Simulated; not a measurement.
# C₃H₁₁BSi: a spread of methods and bases, part 2 of 2

Gaussian basis; the settings change from run to run. The steps go on from the part before.

## Step 9: r2SCAN/def2-TZVPD

Options: coordinates scaled by 0.96, D4 dispersion.

in.yaml

```yaml
crystal:
  periodic: [false, false, false]
  atoms:
    - {symbol: B, position_ang: [0.125660, 1.755955, -1.005990]}
    - {symbol: Si, position_ang: [-0.030825, 0.066708, -0.077439]}
    - {symbol: C, position_ang: [1.174694, 0.157815, 1.274208]}
    - {symbol: C, position_ang: [0.381209, -1.336906, -1.134472]}
    - {symbol: C, position_ang: [-1.676260, -0.178033, 0.622727]}
    - {symbol: H, position_ang: [-0.480754, 2.682247, -0.690315]}
    - {symbol: H, position_ang: [0.877231, 1.913437, -1.863781]}
    - {symbol: H, position_ang: [1.148739, -0.732566, 1.831196]}
    - {symbol: H, position_ang: [0.964740, 0.951228, 1.927446]}
    - {symbol: H, position_ang: [2.151907, 0.282579, 0.913944]}
    - {symbol: H, position_ang: [-0.292914, -1.425325, -1.933900]}
    - {symbol: H, position_ang: [0.351957, -2.235588, -0.592077]}
    - {symbol: H, position_ang: [1.343781, -1.233227, -1.538885]}
    - {symbol: H, position_ang: [-2.407561, -0.234656, -0.127823]}
    - {symbol: H, position_ang: [-1.718681, -1.068995, 1.176855]}
    - {symbol: H, position_ang: [-1.934716, 0.613633, 1.260930]}
basis:
  gaussian: {orbitals: def2-TZVPD}
hamiltonian: {xc: {name: r2SCAN}, dispersion: d4}
output: {forces: true}
```

The run is started by

```console
dft run in.yaml --threads 4 --pin off --events-out ev --progress --plain --max-ram 10444MiB
```

The program printed:

```text
Functional definition: r2SCAN
  name "r2SCAN"
  cite "Furness, Kaplan, Ning, Perdew & Sun, J. Phys. Chem. Lett. 11, 8208 (2020) doi:10.1021/acs.jpclett.0c02405"
  cite "Furness, Kaplan, Ning, Perdew & Sun, J. Phys. Chem. Lett. 11, 9248 (2020) doi:10.1021/acs.jpclett.0c03077"
  parent r2scan
  parameter k0 = 0.174
  parameter k1 = 0.065
  parameter a1 = 4.9479
  exchange = r2scan_x(k0 = k0, k1 = k1, a1 = a1)
  correlation = r2scan_c
1523 factors; their error is unknown
mean field evaluation 1: about -11821.9353 eV, gradient 9.5e1 eV
mean field evaluation 2: about -11805.4776 eV, gradient 1.1e2 eV
mean field evaluation 4: about -11841.9646 eV, gradient 5.8e0 eV
mean field evaluation 8: about -11842.0566 eV, gradient 1.6e-1 eV
mean field evaluation 16: about -11842.0054 eV, gradient 3.2e-4 eV
mean field -11842.00537009 eV, -435.1856705512 hartree, gradient 5.4e-5 eV, S^2 0.000000; 0 other end points of the search recorded, 0 dependent functions left out
the calculation of the forces begins
reference -11842.00539107 eV, -435.1856713223 hartree; 24, 24 occupied and 266, 266 virtual orbitals, 1523 factors
Total energy: -11842.09517540 eV, -435.1889708354 hartree
Atom 0 at     0.125660     1.755955    -1.005990 Å, force    -0.048416    -0.097641     0.003905 eV/Å
Atom 1 at    -0.030825     0.066708    -0.077439 Å, force    -0.109826     0.292168    -0.321445 eV/Å
Atom 2 at     1.174694     0.157815     1.274208 Å, force    -0.065737     0.127730    -0.161046 eV/Å
Atom 3 at     0.381209    -1.336906    -1.134472 Å, force    -0.027740     0.124166     0.084191 eV/Å
Atom 4 at    -1.676260    -0.178033     0.622727 Å, force     0.138496     0.031635    -0.057854 eV/Å
Atom 5 at    -0.480754     2.682247    -0.690315 Å, force    -0.638036     1.046189     0.324887 eV/Å
Atom 6 at     0.877231     1.913437    -1.863781 Å, force     0.823065     0.218307    -0.937181 eV/Å
Atom 7 at     1.148739    -0.732566     1.831196 Å, force    -0.041660    -1.413319     0.883219 eV/Å
Atom 8 at     0.964740     0.951228     1.927446 Å, force    -0.290449     1.244751     1.067146 eV/Å
Atom 9 at     2.151907     0.282579     0.913944 Å, force     1.569400     0.197218    -0.520590 eV/Å
Atom 10 at    -0.292914    -1.425325    -1.933900 Å, force    -1.043073    -0.176909    -1.279920 eV/Å
Atom 11 at     0.351957    -2.235588    -0.592077 Å, force    -0.041193    -1.450322     0.830305 eV/Å
Atom 12 at     1.343781    -1.233227    -1.538885 Å, force     1.519981     0.127701    -0.664369 eV/Å
Atom 13 at    -2.407561    -0.234656    -0.127823 Å, force    -1.189536    -0.095152    -1.154886 eV/Å
Atom 14 at    -1.718681    -1.068995     1.176855 Å, force    -0.105689    -1.413734     0.886236 eV/Å
Atom 15 at    -1.934716     0.613633     1.260930 Å, force    -0.449587     1.237212     1.017402 eV/Å
Dipole moment:    -0.003535    -0.120250     0.075244 e Å
```

Run time: 8 s. Hardware: 4 threads of Arm Neoverse V1, shared host; peak memory 0.46 GiB.

Largest force 1.672 eV/Å, dipole 0.68 D.

## Step 10: B2PLYP/6-31G

Set apart from the defaults: the search for lower states set to light.

in.yaml

```yaml
crystal:
  periodic: [false, false, false]
  atoms:
    - {symbol: B, position_ang: [0.130896, 1.829120, -1.047907]}
    - {symbol: Si, position_ang: [-0.032110, 0.069488, -0.080666]}
    - {symbol: C, position_ang: [1.223640, 0.164391, 1.327300]}
    - {symbol: C, position_ang: [0.397092, -1.392611, -1.181742]}
    - {symbol: C, position_ang: [-1.746104, -0.185451, 0.648674]}
    - {symbol: H, position_ang: [-0.500786, 2.794008, -0.719078]}
    - {symbol: H, position_ang: [0.913782, 1.993164, -1.941439]}
    - {symbol: H, position_ang: [1.196603, -0.763089, 1.907496]}
    - {symbol: H, position_ang: [1.004938, 0.990862, 2.007756]}
    - {symbol: H, position_ang: [2.241570, 0.294353, 0.952025]}
    - {symbol: H, position_ang: [-0.305118, -1.484714, -2.014479]}
    - {symbol: H, position_ang: [0.366622, -2.328738, -0.616747]}
    - {symbol: H, position_ang: [1.399772, -1.284611, -1.603006]}
    - {symbol: H, position_ang: [-2.507876, -0.244433, -0.133149]}
    - {symbol: H, position_ang: [-1.790293, -1.113536, 1.225891]}
    - {symbol: H, position_ang: [-2.015329, 0.639201, 1.313469]}
basis:
  gaussian: {orbitals: 6-31G}
hamiltonian: {xc: {name: B2PLYP}}
scf: {lower_state_search: light}
output: {forces: true}
```

Launched as before.

The program printed:

```text
Functional definition: B2PLYP
  name "B2PLYP"
  cite "Grimme, J. Chem. Phys. 124, 034108 (2006) doi:10.1063/1.2148954"
  cite "Becke, Phys. Rev. A 38, 3098 (1988) doi:10.1103/PhysRevA.38.3098"
  cite "Lee, Yang & Parr, Phys. Rev. B 37, 785 (1988) doi:10.1103/PhysRevB.37.785"
  parameter a = 0.53
  parameter c = 0.27
  exchange = (1 - a)*b88_x + a*exact_x
  correlation = (1 - c)*lyp_c + c*(mp2_os + mp2_ss)
999 factors; integrals over basis functions are off by at most 2.1e-4 eV
mean field evaluation 1: about -11821.6158 eV, gradient 4.7e1 eV
mean field evaluation 2: about -11822.2252 eV, gradient 4.7e1 eV
mean field evaluation 4: about -11827.5689 eV, gradient 1.7e0 eV
mean field evaluation 8: about -11827.5890 eV, gradient 8.8e-2 eV
mean field evaluation 16: about -11827.5890 eV, gradient 2.8e-5 eV
mean field -11827.58902888 eV, -434.6558797834 hartree, gradient 4.7e-6 eV, S^2 0.000000; 0 other end points of the search recorded, 0 dependent functions left out
9 core orbitals not correlated: weight in the atoms' cores, before any rotation towards them, 1.000 or more for the frozen orbitals, at most 0.000 for the correlated occupied ones
reference -11827.58918920 eV, -434.6558856751 hartree; 15, 15 occupied and 47, 47 virtual orbitals, 999 factors
second order -12.84030466 eV of doubles, -0.00000000 eV of singles
the calculation of the forces begins
Total energy: -11831.05607145 eV, -434.7832912481 hartree
Atom 0 at     0.130896     1.829120    -1.047907 Å, force     0.004985     0.330167    -0.212903 eV/Å
Atom 1 at    -0.032110     0.069488    -0.080666 Å, force     0.020017     0.550115    -0.338580 eV/Å
Atom 2 at     1.223640     0.164391     1.327300 Å, force     0.461523    -0.030329     0.560933 eV/Å
Atom 3 at     0.397092    -1.392611    -1.181742 Å, force     0.159122    -0.560890    -0.411362 eV/Å
Atom 4 at    -1.746104    -0.185451     0.648674 Å, force    -0.647512    -0.106210     0.278542 eV/Å
Atom 5 at    -0.500786     2.794008    -0.719078 Å, force     0.018045    -0.027313    -0.005544 eV/Å
Atom 6 at     0.913782     1.993164    -1.941439 Å, force    -0.019579    -0.007161     0.027595 eV/Å
Atom 7 at     1.196603    -0.763089     1.907496 Å, force     0.027288    -0.064438     0.074223 eV/Å
Atom 8 at     1.004938     0.990862     2.007756 Å, force    -0.007227     0.067609     0.068745 eV/Å
Atom 9 at     2.241570     0.294353     0.952025 Å, force     0.094495     0.010307    -0.018182 eV/Å
Atom 10 at    -0.305118    -1.484714    -2.014479 Å, force    -0.053162    -0.027926    -0.080244 eV/Å
Atom 11 at     0.366622    -2.328738    -0.616747 Å, force     0.005983    -0.092293     0.030815 eV/Å
Atom 12 at     1.399772    -1.284611    -1.603006 Å, force     0.086848    -0.014200    -0.043560 eV/Å
Atom 13 at    -2.507876    -0.244433    -0.133149 Å, force    -0.083447    -0.010818    -0.054430 eV/Å
Atom 14 at    -1.790293    -1.113536     1.225891 Å, force    -0.025068    -0.075030     0.057260 eV/Å
Atom 15 at    -2.015329     0.639201     1.313469 Å, force    -0.042311     0.058411     0.066692 eV/Å
Dipole moment:    -0.006521    -0.084506     0.048108 e Å
```

Wall time 3.3 s (4 threads of Arm Neoverse V1, shared host).

Largest force 0.727 eV/Å, dipole 0.47 D.

## Step 11: The runs in one table

```
            level  charge  multiplicity  geometry  functions  energy (eV)   time
 CCSD/def2-mTZVPP       0             1   relaxed        158   -11823.331   27 s
 B3LYP5/6-31++G**      -1             2    scaled        165   -11840.270   23 s
   PBE/def2-TZVPD       0             1   relaxed        290   -11835.996  3.2 s
     PBE0/cc-pVTZ       0             1    shaken        308   -11824.559  3.7 s
    BHLYP/pcseg-2       1             2   relaxed        308   -11834.516   17 s
     RPBE/pcseg-2       1             2   relaxed        308   -11837.558   51 s
    SPW92/cc-pVDZ       0             3   relaxed        129   -11769.105  1.7 s
r2SCAN/def2-TZVPD       0             1    scaled        290   -11842.095    8 s
     B2PLYP/6-31G       0             1   relaxed         71   -11831.056  3.3 s
```

## Step 12: Results

The summary covers parts 1 to 2.

| quantity | value |
| --- | --- |
| runs | 9 |
| quickest | SPW92/cc-pVDZ, 1.7 s |
| slowest | RPBE/pcseg-2, 51 s |
| spread of total energies, same state and geometry | 12.7 eV |

What this shows: RPBE/pcseg-2 took 30 times as long as SPW92/cc-pVDZ. The jobs differ in tasks and options as well as level. Total energies at one charge and spin differ by 13 eV between levels, so only differences within one level mean anything. At the PBE0-D4/def2-TZVP geometry and in the same state, runs without warnings or point charges leave forces up to 0.73 eV/Å (B2PLYP/6-31G), against 1.7 eV/Å where the atoms were moved.
